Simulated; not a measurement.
# Ga3Sb: altered inputs and their outcomes, part 3 of 3

The task, for Ga3Sb: alter the input in ways that users do by mistake, and trace each outcome to its cause.

DFT PBE, scalar-relativistic, plane waves, PAW.

The input of step 2, to which the differences refer:

```yaml
crystal:
  lattice:
    - [-2.158799, 2.158799, 4.760484]
    - [2.158799, -2.158799, 4.760484]
    - [2.158799, 2.158799, -4.760484]
  atoms:
    - { symbol: Ga, position: [0.75, 0.25, 0.5] }
    - { symbol: Ga, position: [0.25, 0.75, 0.5] }
    - { symbol: Ga, position: [0.5, 0.5, 0.0] }
    - { symbol: Sb, position: [0.0, 0.0, 0.0] }
basis:
  ecutwfc: 420
kpoints:
  mp_grid: { grid: [14, 14, 14] }
hamiltonian:
  xc: pbe
scf:
  occupations: { method: gaussian, width: 0.1 }
output:
  forces: true
  stress: true
  eigenvalues: true
  populations: true
  write_density: true
  write_potential: true
  elf: true
  volumetric_format: npy
```

### 6 Trial 3: the input is changed

Contents of input.yaml:

```yaml
crystal:
  lattice:
    - [-4.079540494, 4.079540494, 8.996014566]
    - [4.079540494, -4.079540494, 8.996014566]
    - [4.079540494, 4.079540494, -8.996014566]
  atoms:
    - { symbol: Ga, position: [0.75, 0.25, 0.5] }
    - { symbol: Ga, position: [0.25, 0.75, 0.5] }
    - { symbol: Ga, position: [0.5, 0.5, 0.0] }
    - { symbol: Sb, position: [0.0, 0.0, 0.0] }
basis:
  ecutwfc: 420
kpoints:
  mp_grid: { grid: [4, 4, 4] }
hamiltonian:
  xc: pbe
scf:
  occupations: { method: gaussian, width: 0.1 }
  max_iter: 62
output:
  forces: true
  stress: true
  eigenvalues: true
```

Started as:

```console
$ dft run input.yaml --threads 1 --pin off --max-ram 2560MiB --backend cpu --events-out ev --progress --plain --runs-dir out
```

The log of the run:

```text
Warning: RAYON_NUM_THREADS=1 ignored (pool sized by the plan → 1); use --threads N
Engine: dft, aarch64-unknown-linux-gnu
Pseudopotentials: kind: paw
Pseudopotential: Ga, paw, valence charge 13, recommended cutoff 420 eV (normal), Ga.paw
Pseudopotential: Sb, paw, valence charge 15, recommended cutoff 420 eV (normal), Sb.paw
Functional definition: PBE
  parameter kappa = 0.804
  parameter beta = 0.06672455060314922
  exchange = pbe_x(kappa = kappa, mu = beta*pi^2/3)
  correlation = pbe_c(beta = beta)
Crystal: 4 atoms, lattice volume = 598.870 Å³
Basis set: ecut = 420 eV, 11691 PW (Γ), exchange–correlation on 144×144×144 points (8 copies of the dense FFT grid, shifted against one another)
Bands: 33, of which v1, the nominal top of the filled ones, is band 27 counted from 1 (26 counted from 0)
Symmetry: 16 space group operations
Space group: I4/mmm (ITA 139), of the structure as read, at distance tolerance 8.4e-5 Å
k-points: 13 of 64
Non-local potential: Ga, projectors of the file, l = 0: 2, l = 1: 2, l = 2: 3, l = 3: 1
Non-local potential: Sb, projectors of the file, l = 0: 2, l = 1: 2, l = 2: 2, l = 3: 2
PAW form: soft (Blöchl's): semilocal exchange-correlation on the pseudo side does not see the compensation charge
PAW one-centre angular grid: Ga, 590 points (default); XC on 64 Gauss nodes
PAW one-centre angular grid: Sb, 590 points (default); XC on 64 Gauss nodes
Initial density: superposition of atomic densities (neutral atoms: chi_scale 0, normalization atom), corrected by the library's trained network
Initial wavefunctions: pseudopotential atomic-orbital guess
Functional: x = pbe(κ = 0.804, μ = 0.2195149727645171), c = pbe(β = 0.06672455060314922)
SCF iter   1: F=—  HF=-17827.648411 eV  |F-HF|=—  |Δ(HF+E_count)|=         —  Δρ=2.12e-2  dr2=2.41e1  ethr=1.77e-3  ⟨swp⟩=6.1  Hψ=1331  notcnv=0
preconditioner: auto → Resta (q_TF=auto, 1.827 Å⁻¹)  ε∞=1.6  [insulator: Δε(μ)=1.636 eV  Ē_g=12.779 eV  σ=0.100 eV  W_gap=1.00  n_scr=68 (ndim 8)  ℏωp=10.1 eV  f_vac=0.517  D(μ)=0.00/eV (n_scr^D=0)  ε∞_Penn≈1.6]
SCF iter   2: F=—  HF=-17835.059401 eV  |F-HF|=—  |Δ(HF+E_count)|=    7.41e0  Δρ=3.31e-2  dr2=5.83e1  ethr=1.77e-3  ⟨swp⟩=3.2  Hψ=1054  notcnv=0  defer=20  recentre
preconditioner: auto → LDOS  [metal: Δε(μ)=0.007 eV  Ē_g=3.804 eV  σ=0.100 eV  W_gap=0.04  n_scr=68 (ndim 8)  ℏωp=5.7 eV  f_vac=0.556  D(μ)=20.05/eV (n_scr^D=154)  β→1.0]
SCF iter   3: F=—  HF=-17823.689253 eV  |F-HF|=—  |Δ(HF+E_count)|=    1.14e1  Δρ=7.81e-3  dr2=2.28e0  ethr=1.77e-3  ⟨swp⟩=3.2  Hψ=1073  notcnv=0
SCF iter   4: F=—  HF=-17823.753540 eV  |F-HF|=—  |Δ(HF+E_count)|=   6.43e-2  Δρ=8.07e-3  dr2=4.13e0  ethr=1.77e-3  ⟨swp⟩=1.2  Hψ=535  notcnv=0
SCF iter   5: F=—  HF=-17823.678720 eV  |F-HF|=—  |Δ(HF+E_count)|=   7.48e-2  Δρ=7.46e-3  dr2=2.36e0  ethr=1.77e-3  ⟨swp⟩=1.1  Hψ=534  notcnv=0
SCF iter   6: F=—  HF=-17824.152816 eV  |F-HF|=—  |Δ(HF+E_count)|=   4.74e-1  Δρ=1.67e-2  dr2=1.53e1  ethr=1.77e-3  ⟨swp⟩=3.5  Hψ=610  notcnv=0  recentre
SCF iter   7: F=—  HF=-17823.621513 eV  |F-HF|=—  |Δ(HF+E_count)|=   5.31e-1  Δρ=4.49e-3  dr2=9.70e-1  ethr=1.77e-3  ⟨swp⟩=1.8  Hψ=578  notcnv=0
SCF iter   8: F=—  HF=-17823.680890 eV  |F-HF|=—  |Δ(HF+E_count)|=   5.94e-2  Δρ=7.06e-3  dr2=2.92e0  ethr=1.77e-3  ⟨swp⟩=1.5  Hψ=447  notcnv=0  recentre
SCF iter   9: F=—  HF=-17823.604607 eV  |F-HF|=—  |Δ(HF+E_count)|=   7.63e-2  Δρ=1.22e-3  dr2=7.03e-2  ethr=1.77e-3  ⟨swp⟩=1.8  Hψ=442  notcnv=0
SCF iter  10: F=—  HF=-17823.611464 eV  |F-HF|=—  |Δ(HF+E_count)|=   6.86e-3  Δρ=2.37e-3  dr2=3.17e-1  ethr=1.30e-4  ⟨swp⟩=1.1  Hψ=534  notcnv=0
SCF iter  11: F=—  HF=-17823.602858 eV  |F-HF|=—  |Δ(HF+E_count)|=   8.61e-3  Δρ=2.50e-4  dr2=3.16e-3  ethr=1.30e-4  ⟨swp⟩=1.2  Hψ=432  notcnv=0
SCF iter  12: F=—  HF=-17823.602713 eV  |F-HF|=—  |Δ(HF+E_count)|=   1.45e-4  Δρ=1.41e-4  dr2=9.21e-4  ethr=5.85e-6  ⟨swp⟩=1.5  Hψ=436  notcnv=0
SCF iter  13: F=—  HF=-17823.602694 eV  |F-HF|=—  |Δ(HF+E_count)|=   1.89e-5  Δρ=7.98e-5  dr2=3.20e-4  ethr=1.71e-6  ⟨swp⟩=1.0  Hψ=429  notcnv=0
SCF iter  14: F=—  HF=-17823.602682 eV  |F-HF|=—  |Δ(HF+E_count)|=   1.20e-5  Δρ=1.15e-5  dr2=5.39e-6  ethr=5.92e-7  ⟨swp⟩=1.1  Hψ=430  notcnv=0
SCF iter  15: F=—  HF=-17823.602703 eV  |F-HF|=—  |Δ(HF+E_count)|=   2.13e-5  Δρ=4.38e-6  dr2=5.81e-7  ethr=9.97e-9  ⟨swp⟩=2.0  Hψ=496  notcnv=0
SCF iter  16: F=—  HF=-17823.602703 eV  |F-HF|=—  |Δ(HF+E_count)|=   4.70e-8  Δρ=2.02e-6  dr2=1.17e-7  ethr=1.08e-9  ⟨swp⟩=2.0  Hψ=652  notcnv=0
SCF iter  17: F=-17823.602703 eV  HF=-17823.602703 eV  |F-HF|=4.95e-9  |Δ(HF+E_count)|=   4.33e-9  Δρ=7.51e-7  dr2=1.17e-8  ethr=1.85e-10  ⟨swp⟩=4.9  Hψ=1446  notcnv=0
SCF 1 converged in 17 iterations: F = -17823.602703 eV  dr2 = 1.17e-8
SCF converged after 17 iterations
Free energy (F): -17823.602703 eV
Harris-Foulkes:  -17823.602703 eV  (|F-HF|=4.95e-9)
Internal energy: -17823.517826 eV  (E = F + TS)
E sigma→0 (E₀):  -17823.560265 eV
Entropy (-TS):   -0.084877 eV (-21.219 meV/atom)
Fermi energy:    -1.393294 eV
--- Per-component energies (eV) ---
  E_band       = -909.429865
  E_kinetic    = 533.519194
  E_local      = -11405.997233  (includes V_loc(G=0)·N_el)
  E_nonlocal   = 1619.498191
  E_hartree    = 5142.122413
  E_xc         = -333.643770
  E_vxc        = -251.281986  (∫ρ·V_xc dr)
  E_paw        = -10518.965268  (= ΣΔE_a)
  E_vpaw       = -1689.414541  (= ΣTr[D̂ρ^β])
  E_aug_tail   = -0.000339  (compensation charges beyond the density's cutoff)
  E_ewald      = -2860.051014
  E_smearing   = -0.084877  (= −TS)
  E_closure    = 0.000000  (closes the sum)
  Σ components = -17823.602703   (vs F -17823.602703, Δ=0.00e0)
--- Forces (eV/Å), atoms counted from 1 ---
  atom   1  Ga     0.00000000     0.00000000     0.00000000
  atom   2  Ga    -0.00000000     0.00000000     0.00000000
  atom   3  Ga     0.00000000     0.00000000     0.00000000
  atom   4  Sb     0.00000000     0.00000000     0.00000000
  max |Σ_I F_I| component: 3.04e-18 eV/Å
--- Stress (GPa, compression-positive) ---
       -0.924991       0.000000       0.000000
        0.000000      -0.924991      -0.000000
        0.000000       0.000000      -0.922447
  P = ⅓ Tr σ = -0.9241 GPa (-9.241 kbar)
--- Band table (eV; the first three rows and the last of 13) ---
  k-point 0: bands = ["-29.6610", "-29.6575", "-29.6575", "-29.6473", "-29.6470", "-18.0465", "-18.0460", "-18.0425", "-18.0425", "-18.0409", "-18.0080", "-18.0079", "-18.0023", "-18.0023", "-18.0023", "-18.0023", "-17.9861", "-17.9858", "-17.9857", "-17.9857", "-9.0859", "-7.6103", "-7.5242", "-7.4929", "-1.6262", "-1.4386", "-1.4386", "-1.2405", "-1.2405", "-1.1111", "-0.7885", "-0.7816", "-0.7816"]
  k-point 1: bands = ["-29.6610", "-29.6575", "-29.6575", "-29.6473", "-29.6470", "-18.0465", "-18.0460", "-18.0425", "-18.0425", "-18.0409", "-18.0080", "-18.0079", "-18.0023", "-18.0023", "-18.0023", "-18.0023", "-17.9860", "-17.9858", "-17.9858", "-17.9858", "-9.0849", "-7.5846", "-7.5268", "-7.5158", "-1.5706", "-1.5676", "-1.4318", "-1.3793", "-1.0869", "-0.9242", "-0.9234", "-0.8821", "-0.8247"]
  k-point 2: bands = ["-29.6610", "-29.6575", "-29.6575", "-29.6473", "-29.6470", "-18.0465", "-18.0460", "-18.0425", "-18.0425", "-18.0409", "-18.0079", "-18.0079", "-18.0023", "-18.0023", "-18.0023", "-18.0023", "-17.9859", "-17.9859", "-17.9858", "-17.9858", "-9.0841", "-7.5483", "-7.5387", "-7.5382", "-1.6860", "-1.6736", "-1.5545", "-1.4275", "-1.2417", "-0.8987", "-0.7995", "-0.7748", "-0.6535"]
  k-point 12: bands = ["-29.6610", "-29.6575", "-29.6575", "-29.6473", "-29.6470", "-18.0465", "-18.0460", "-18.0425", "-18.0425", "-18.0409", "-18.0080", "-18.0079", "-18.0023", "-18.0023", "-18.0023", "-18.0023", "-17.9861", "-17.9858", "-17.9857", "-17.9857", "-9.0856", "-7.5875", "-7.5491", "-7.4931", "-1.5603", "-1.5603", "-1.4280", "-1.0956", "-1.0956", "-1.0875", "-0.9877", "-0.7492", "-0.6717"]
```

It took 20 s on 1 thread of Arm Neoverse V2, shared host; peak memory 0.79 GiB.

Cause: The run finishes without an error. The fault is lattice vectors in bohr read as angstrom. Every length is 1.89 times too long, so the atoms are nearly free. It gives an energy at zero smearing 2.42 eV per atom above the sound run's and a pressure of -0.9 GPa against -0.5. The cure is the vectors in angstrom.

### 7 Outcome

This closing draws on all 3 parts.

```
quantity                                                              value
 trial 1                   a relaxation cut at too few steps: not converged
 trial 2                          no empty bands beside a smearing: refused
 trial 3  lattice vectors in bohr read as angstrom: converged, wrong result
```

In words: Of the 3 altered inputs in this session: 1 refused, 1 not converged or ended by an error and 1 finished with a wrong result. Those that finish are the dangerous kind: their numbers look like results, and only the log's warnings or a comparison with a sound run give them away. Spin-orbit coupling is left out for Sb.
